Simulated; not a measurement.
# TiC: response to strain

TiC is deformed so: equal xx and yy strain of -2 %. What stress and forces result, by LAPW, PAW and all-electron datasets made for the crystal?

Method: DFT PBEsol, scalar-relativistic.

## (1) Starting point

The structure is cubic, space group Fm-3m (No. 225). The conventional cell has a = 4.328 Å, b = 4.328 Å, c = 4.328 Å, α = 90.00°, β = 90.00°, γ = 90.00°. Around Ti (site symmetry m-3m) lie 6 C at 2.16 Å. C (site symmetry m-3m) is surrounded by 6 Ti at 2.16 Å.

Coordinates:

```
Ti C
1.0
     0.00000    2.16400    2.16400
     2.16400    0.00000    2.16400
     2.16400    2.16400    0.00000
Ti C
1 1
Direct
  0.00000 0.00000 0.00000
  0.50000 0.50000 0.50000
```

Atoms are numbered in the order of the input: Ti1, C2.

## (2) After the deformation

Space group Fm-3m before, I4/mmm after.

## (3) Full-potential LAPW

input.yaml

```yaml
crystal:
  lattice:
    - [0.0, 2.12072, 2.164]
    - [2.12072, 0.0, 2.164]
    - [2.12072, 2.12072, 0.0]
  atoms:
    - { symbol: Ti, position: [0.0, 0.0, 0.0] }
    - { symbol: C, position: [0.5, 0.5, 0.5] }
kpoints:
  mp_grid: { grid: [16, 16, 16] }
  band_path:
    path:
      - [0.0, 0.0, 0.0]
      - [0.0, 0.5, 0.5]
      - [0.25, 0.75, 0.5]
      - [0.0, 0.5, 0.0]
      - [0.0, 0.0, 0.0]
      - [0.5, 0.5, 0.0]
      - [0.37005, 0.62995, 0.0]
      - [-0.37005, 0.37005, 0.0]
      - [0.0, 0.0, 0.0]
    npoints: 5
scf:
  occupations: { method: fermi_dirac, width: 0.03 }
hamiltonian:
  xc: pbesol
  pseudopotentials: { kind: all_electron, lapw: { basis_error: 0.001 } }
output:
  forces: true
  stress: true
  eigenvalues: true
```

The run is started by

```bash
$ dft run input.yaml --threads 1 --pin off --max-ram 3072MiB --backend cpu --events-out ev --progress --plain --runs-dir out
```

Output (excerpt; [...] marks lines left out):

```text
LAPW: plane waves up to 9.237 Å⁻¹, error target 1.0e-3 eV per atom; small_component_spin mean_spin; C in spheres of 0.920 Å, 6 of its electrons in bands, Dirac shells []; Ti in spheres of 1.201 Å, 18 of its electrons in bands, Dirac shells []
[...]
Pseudopotentials: kind: all_electron
Pseudopotential: Ti, LAPW, valence charge 18, Koelling and Harmon's equation, gaussian nucleus
Pseudopotential: C, LAPW, valence charge 6, Koelling and Harmon's equation, gaussian nucleus
Functional definition: PBEsol
[...]
Crystal: 2 atoms, lattice volume = 19.465 Å³
Basis set: ecut = 325.0429799298555 eV, 267 PW (Γ), exchange–correlation at level 2
Bands: 16, of which v1, the nominal top of the filled ones, is band 12 counted from 1 (11 counted from 0)
Symmetry: 16 space group operations
Space group: I4/mmm (ITA 139), of the structure as read, at distance tolerance 2.7e-5 Å
k-points: 349 of 4096
[...]
SCF iter   1: F=—  HF=-24244.226158 eV  |F-HF|=—  |Δ(HF+E_count)|=         —  Δρ=1.59e-1  dr2=5.97e0  ethr=2.49e-2  ⟨swp⟩=2.0  Hψ=35117  notcnv=0
[...]
the basis was enlarged: its passes take 116.6 KiB over the memory plan, 1 of 1 planned eigensolver slots
[...]
SCF iter   8: F=-24242.013695 eV  HF=-24242.013695 eV  |F-HF|=6.57e-8  |Δ(HF+E_count)|=   4.70e-7  Δρ=1.03e-5  dr2=2.30e-8  ethr=2.33e-9  ⟨swp⟩=2.0  Hψ=15753  notcnv=0
[...]
NSCF: frozen V_eff on 41 k-points
SCF converged after 8 iterations
Free energy (F): -24242.013695 eV
[...]
E sigma→0 (E₀):  -24242.013249 eV
Entropy (-TS):   -0.000892 eV (-0.446 meV/atom)
Fermi energy:    15.774259 eV
[...]
--- Forces (eV/Å), atoms counted from 1 ---
  atom   1  Ti     0.00000000     0.00000000    -0.00000000
  atom   2  C      0.00000000     0.00000000    -0.00000000
[...]
--- Stress (GPa, compression-positive) ---
        7.596867       0.000000       0.000000
        0.000000       7.596867       0.000000
        0.000000       0.000000      -1.225061
  P = ⅓ Tr σ = 4.6562 GPa (46.562 kbar)
--- Band table (eV; the first three rows and the last of 349) ---
  k-point 0: bands = ["-421.7657", "-421.7464", "-421.7464", "-247.4594", "-40.3731", "-16.5057", "-16.4825", "-16.4825", "3.2180", "16.3641", "16.5275", "16.5275", "17.4856", "17.5291", "17.5728", "17.5728"]
[...]
```

Wall time 12 s (1 thread of AMD EPYC 9R45 (Zen 5), shared host); peak memory 0.73 GiB.

This run gives: pressure 4.66 GPa; no gap.

## (4) Frozen-core PAW

input.yaml

```yaml
crystal:
  lattice:
    - [0.0, 2.12072, 2.164]
    - [2.12072, 0.0, 2.164]
    - [2.12072, 2.12072, 0.0]
  atoms:
    - { symbol: Ti, position: [0.0, 0.0, 0.0] }
    - { symbol: C, position: [0.5, 0.5, 0.5] }
kpoints:
  mp_grid: { grid: [16, 16, 16] }
scf:
  occupations: { method: fermi_dirac, width: 0.03 }
hamiltonian:
  xc: pbesol
  pseudopotentials: { kind: paw }
output:
  forces: true
  stress: true
  eigenvalues: true
  efg: { contact_densities: true }
```

The run is started by

```bash
$ dft run input.yaml --threads 1 --pin off --max-ram 3072MiB --backend cpu --events-out ev --progress --plain --runs-dir out
```

Output (excerpt; [...] marks lines left out):

```text
[...]
Pseudopotentials: kind: paw
Pseudopotential: Ti, paw, valence charge 12, recommended cutoff 420 eV (normal)
Pseudopotential: C, paw, valence charge 4, recommended cutoff 420 eV (normal)
[... 1 set-up line as earlier in the session ...]
[...]
Crystal: 2 atoms, lattice volume = 19.465 Å³
Basis set: ecut = 420 eV, 363 PW (Γ), exchange–correlation on 48×48×48 points (8 copies of the dense FFT grid, shifted against one another)
Bands: 12, of which v1, the nominal top of the filled ones, is band 8 counted from 1 (7 counted from 0)
[... 2 set-up lines as earlier in the session ...]
k-points: 349 of 4096
[...]
SCF iter   1: F=—  HF=-2722.413540 eV  |F-HF|=—  |Δ(HF+E_count)|=         —  Δρ=1.06e-2  dr2=2.43e-2  ethr=1.77e-3  ⟨swp⟩=4.4  Hψ=20025  notcnv=0
[...]
Fermi energy:    15.312848 eV
[...]
--- Forces (eV/Å), atoms counted from 1 ---
  atom   1  Ti    -0.00000000     0.00000000     0.00000000
  atom   2  C      0.00000000     0.00000000     0.00000000
[...]
--- Stress (GPa, compression-positive) ---
        7.618583       0.000000       0.000000
        0.000000       7.618583       0.000000
        0.000000       0.000000      -1.203059
  P = ⅓ Tr σ = 4.6780 GPa (46.780 kbar)
--- PAW observables at the nuclei: V_zz in 10²¹ V/m², potentials from the cell's mean, atoms counted from 1 ---
  atom   1  Ti V_zz =    +1.707680   η = 0.0000   by run symmetry: allowed
            electrostatic potential = -2533.825062 V   contact ρ = 56640.328504 e/Å³
  atom   2  C  V_zz =    +0.213376   η = 0.0000   by run symmetry: allowed
            electrostatic potential = -422.775727 V   contact ρ = 862.850146 e/Å³
--- Band table (eV; the first three rows and the last of 349) ---
  k-point 0: bands = ["-40.8341", "-16.9648", "-16.9416", "-16.9416", "2.7558", "15.9030", "16.0662", "16.0662", "17.0238", "17.0701", "17.1121", "17.1121"]
[...]
```

Wall time 2.4 s (1 thread of AMD EPYC 9R45 (Zen 5), shared host); peak memory 0.46 GiB.

Read from it: pressure 4.68 GPa; no gap; Vzz Ti1 1.71 (η = 0.00), C2 0.21 (η = 0.00) (10²¹ V/m²).

## (5) All-electron PAW on datasets made for the crystal

input.yaml, as its differences from that of step 4:

```diff
@@ -14,3 +14,3 @@
   xc: pbesol
-  pseudopotentials: { kind: paw }
+  pseudopotentials: { kind: all_electron, datasets: crystal }
 output:
```

The run is started by

```bash
$ dft run input.yaml --threads 1 --pin off --max-ram 3072MiB --backend cpu --events-out ev --progress --plain --runs-dir out
```

Output (excerpt; [...] marks lines left out):

```text
[...]
[... 1 set-up line as earlier in the session ...]
Pseudopotential: Ti, paw, valence charge 12, recommended cutoff 360 eV (normal), Koelling and Harmon's equation, gaussian nucleus
Pseudopotential: C, paw, valence charge 4, recommended cutoff 360 eV (normal), Koelling and Harmon's equation, gaussian nucleus
[... 1 set-up line as earlier in the session ...]
[...]
Crystal: 2 atoms, lattice volume = 19.465 Å³
Basis set: ecut = 360 eV, 315 PW (Γ), exchange–correlation on 40×40×40 points (8 copies of the dense FFT grid, shifted against one another)
Bands: 12, of which v1, the nominal top of the filled ones, is band 8 counted from 1 (7 counted from 0)
[... 2 set-up lines as earlier in the session ...]
k-points: 349 of 4096
[...]
--- Forces (eV/Å), atoms counted from 1 ---
  atom   1  Ti    -0.00000000     0.00000000    -0.00000000
  atom   2  C      0.00000000     0.00000000     0.00000000
[...]
--- Stress (GPa, compression-positive) ---
        7.598103       0.000000       0.000000
        0.000000       7.598103       0.000000
        0.000000       0.000000      -1.221993
  P = ⅓ Tr σ = 4.6581 GPa (46.581 kbar)
--- PAW observables at the nuclei: V_zz in 10²¹ V/m², potentials from the cell's mean, atoms counted from 1 ---
  atom   1  Ti V_zz =    +1.706725   η = 0.0000   by run symmetry: allowed
            electrostatic potential = -2532.290971 V   contact ρ = 56687.308646 e/Å³
  atom   2  C  V_zz =    +0.216859   η = 0.0000   by run symmetry: allowed
            electrostatic potential = -421.990238 V   contact ρ = 862.997215 e/Å³
--- Band table (eV; the first three rows and the last of 349) ---
  k-point 0: bands = ["-40.3733", "-16.5057", "-16.4827", "-16.4827", "3.2180", "16.3640", "16.5274", "16.5274", "17.4855", "17.5291"]
[...]
```

Run time: 10 s. Hardware: 1 thread of AMD EPYC 9R45 (Zen 5), shared host; peak memory 0.72 GiB.

Read from it: pressure 4.66 GPa; no gap; Vzz Ti1 1.71 (η = 0.00), C2 0.22 (η = 0.00) (10²¹ V/m²).

## (6) Side by side

Stress (GPa, compression positive):

```
          method    xx    yy     zz    yz    xz    xy
            LAPW  7.60  7.60  -1.23  0.00  0.00  0.00
             PAW  7.62  7.62  -1.20  0.00  0.00  0.00
crystal datasets  7.60  7.60  -1.22  0.00  0.00  0.00
```

| method | pressure (GPa) | Vzz Ti1 (10²¹ V/m²) | Vzz C2 (10²¹ V/m²) | SCF cycles, all passes |
| --- | --- | --- | --- | --- |
| LAPW | 4.66 | – | – | 8 |
| PAW | 4.68 | 1.71 | 0.21 | 6 |
| crystal datasets | 4.66 | 1.71 | 0.22 | 9 |

## (7) Summary of results

```
                                 quantity                                           value
                                 pressure  LAPW 4.66, PAW 4.68, crystal datasets 4.66 GPa
largest shear or deviatoric stress (LAPW)                                        5.88 GPa
```

The largest part of the stress beyond the pressure is 5.88 GPa in size, in the zz component; the atoms are carried along and not relaxed. No run of the undeformed cell stands beside it, so the pressure holds what the given cell had before the change. PAW: stress within 0.02 GPa of LAPW. Crystal datasets: stress within 0.01 GPa of LAPW.
